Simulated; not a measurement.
**ZnSeO3: what a guessed cell relaxes into**

The task: take a trial cell of ZnSeO3 to zero force and stress.

Program: an electronic-structure code. Level of theory: DFT PBE, scalar-relativistic, plane waves, PAW. These are calculated values, not measurements.

## Step 1: Starting point

Symmetry: P1, No. 1, triclinic system. The conventional cell has a = 4.247 Å, b = 4.248 Å, c = 4.249 Å, α = 89.90°, β = 89.72°, γ = 89.96°. Around Zn (site symmetry 1) lie 6 O at 2.12 to 2.13 Å. Se (site symmetry 1) is surrounded by 12 O at 2.93 to 3.09 Å. O (site symmetry 1) has 2 Zn at 2.12 to 2.13 Å in its first shell of neighbours.

Cell or atoms stand a little off a more symmetric structure (Pm-3m at a tolerance of 0.3 Å), so results at this geometry aren't those of that ideal crystal.

Structure file:

```
Zn Se O
1.0
     4.24697    0.00000    0.00000
     0.00310    4.24784    0.00000
     0.02062    0.00751    4.24855
Zn Se O
1 1 3
Direct
  0.48825 0.49856 0.49503
  0.99493 0.99635 0.99051
  0.48282 0.99933 0.49976
  0.98735 0.50528 0.50808
  0.48666 0.50048 0.99662
```

Recipe of the guess: species swapped into a database cell of MnInF3 (P1, No. 1), with Zn on the Mn sites, Se on the In sites and O on the F sites. The dimensions are guesses.

## Step 2: The guess as it stands, on a coarse mesh

The input, input.yaml:

```yaml
crystal:
  lattice:
    - [4.24696599, 0.0, 0.0]
    - [0.00309852, 4.24784456, 0.0]
    - [0.0206168, 0.007509, 4.24855203]
  atoms:
    - { symbol: Zn, position: [0.488249, 0.49856201, 0.495029] }
    - { symbol: Se, position: [0.99492598, 0.996346, 0.99050802] }
    - { symbol: O, position: [0.48281699, 0.999331, 0.49976099] }
    - { symbol: O, position: [0.98735201, 0.505279, 0.508084] }
    - { symbol: O, position: [0.48665601, 0.500476, 0.99662101] }
basis:
  ecutwfc: 420
kpoints:
  mp_grid: { grid: [4, 4, 4] }
hamiltonian:
  xc: pbe
scf:
  occupations: { method: gaussian, width: 0.1 }
  lower_state_search: "off"
output:
  forces: true
  stress: true
  eigenvalues: true
```

Run with:

```console
$ dft run input.yaml --threads 1 --pin off --max-ram 2560MiB --backend cpu --events-out ev --progress --plain --runs-dir out
```

Standard output, cut to the lines that bear on the results:

```text
[...]
SCF converged after 9 iterations
Free energy (F): -10480.462481 eV
[...]
E sigma→0 (E₀):  -10480.446330 eV
Entropy (-TS):   -0.032302 eV (-6.460 meV/atom)
Fermi energy:    4.077793 eV
[...]
--- Forces (eV/Å), atoms counted from 1 ---
  atom   1  Zn    -0.01743716     0.03364812     0.06883730
  atom   2  Se     0.32434679    -0.21444086    -0.44150913
  atom   3  O     -0.16211078     0.03771521     0.11464405
  atom   4  O     -0.01556361     0.09205875     0.18169882
  atom   5  O     -0.12927324     0.05104711     0.07638522
[...]
--- Stress (GPa, compression-positive) ---
      -18.606872       0.011072      -0.023267
        0.011072     -18.682021      -0.090319
       -0.023267      -0.090319     -18.640359
  P = ⅓ Tr σ = -18.6431 GPa (-186.431 kbar)
--- Band table (eV; the first three rows and the last of 36) ---
  k-point 0: bands = ["-44.8624", "-44.8623", "-44.8613", "-44.8602", "-44.8595", "-12.7422", "-11.6506", "-11.6475", "-7.9415", "-0.4436", "-0.4400", "-0.4376", "-0.1327", "-0.1298", "0.6333", "0.6382", "0.6505", "2.9239", "2.9343", "2.9421", "3.4145", "3.4213", "3.4242", "5.2011", [...]
[...]
```

Wall time 16 s (1 thread of Intel Xeon at 2.50GHz (Skylake/Cascade Lake), shared host); peak memory 0.37 GiB.

The probe gives pressure -18.6 GPa, largest force 0.59 eV/Å, gap on this mesh none (metal). A cheap, loose relaxation comes first.

## Step 3: Spin check on a coarse mesh

input.yaml: that of step 2 with these lines changed.

```diff
@@ -8,5 +8,5 @@
     - { symbol: Se, position: [0.99492598, 0.996346, 0.99050802] }
-    - { symbol: O, position: [0.48281699, 0.999331, 0.49976099] }
-    - { symbol: O, position: [0.98735201, 0.505279, 0.508084] }
-    - { symbol: O, position: [0.48665601, 0.500476, 0.99662101] }
+    - { symbol: O, position: [0.48281699, 0.999331, 0.49976099], spin: 1.0 }
+    - { symbol: O, position: [0.98735201, 0.505279, 0.508084], spin: 1.0 }
+    - { symbol: O, position: [0.48665601, 0.500476, 0.99662101], spin: 1.0 }
 basis:
@@ -24 +24,4 @@
   eigenvalues: true
+  populations: true
+magnetization:
+  spin_polarized: true
```

Run with:

```console
$ dft run input.yaml --threads 1 --pin off --max-ram 2560MiB --backend cpu --events-out ev --progress --plain --runs-dir out
```

Standard output, cut to the lines that bear on the results:

```text
[...]
SCF converged after 34 iterations
Magnetization: 0.3794 μB (23.1897 up, 22.8103 down)
Absolute magnetization: 0.9591 μB (∫|ρ↑−ρ↓|, with the PAW one-centre terms)
Spin contamination: 0.0744 ħ² per cell (⟨S²⟩ above its minimum at these occupations)
[...]
        0.013703     -18.434728      -0.084283
        0.003154      -0.084283     -18.424635
  P = ⅓ Tr σ = -18.4193 GPa (-184.193 kbar)
--- Band table (eV; the first three rows and the last of 72) ---
[...]
--- Löwdin populations: 5 sites ---
  site symbol       q [e]    m [muB]
     0     Zn     10.4326     0.0247
     1     Se     15.3496    -0.2894
     2      O      6.6801     0.2081
     3      O      6.6789     0.2199
     4      O      6.6797     0.2262
  spilling = 0.003894 (of n_electrons = 46.000000)
```

It took 1.9 min on 1 thread of Intel Xeon at 2.50GHz (Skylake/Cascade Lake), shared host; peak memory 0.43 GiB.

Per atom:

| atom | moment in the atom's sphere (μB) | Löwdin electrons |
| --- | --- | --- |
| Zn1 | 0.04 | 10.43 |
| Se2 | -0.22 | 15.35 |
| O3 | 0.18 | 6.68 |
| O4 | 0.19 | 6.68 |
| O5 | 0.20 | 6.68 |

The Löwdin counts miss 0.18 of the 46 electrons, which the atomic orbitals do not span, so they are no charges.

The same cell is solved with trial moments on O. The largest site moment that stays is 0.22 μB and the cell's total 0.38 μB. The workflow keeps spin only above 0.25 μB on a site, so the next run goes without spin, although a moment survived, so a magnetic state may lie a little lower.

[end of part 1 of 4]
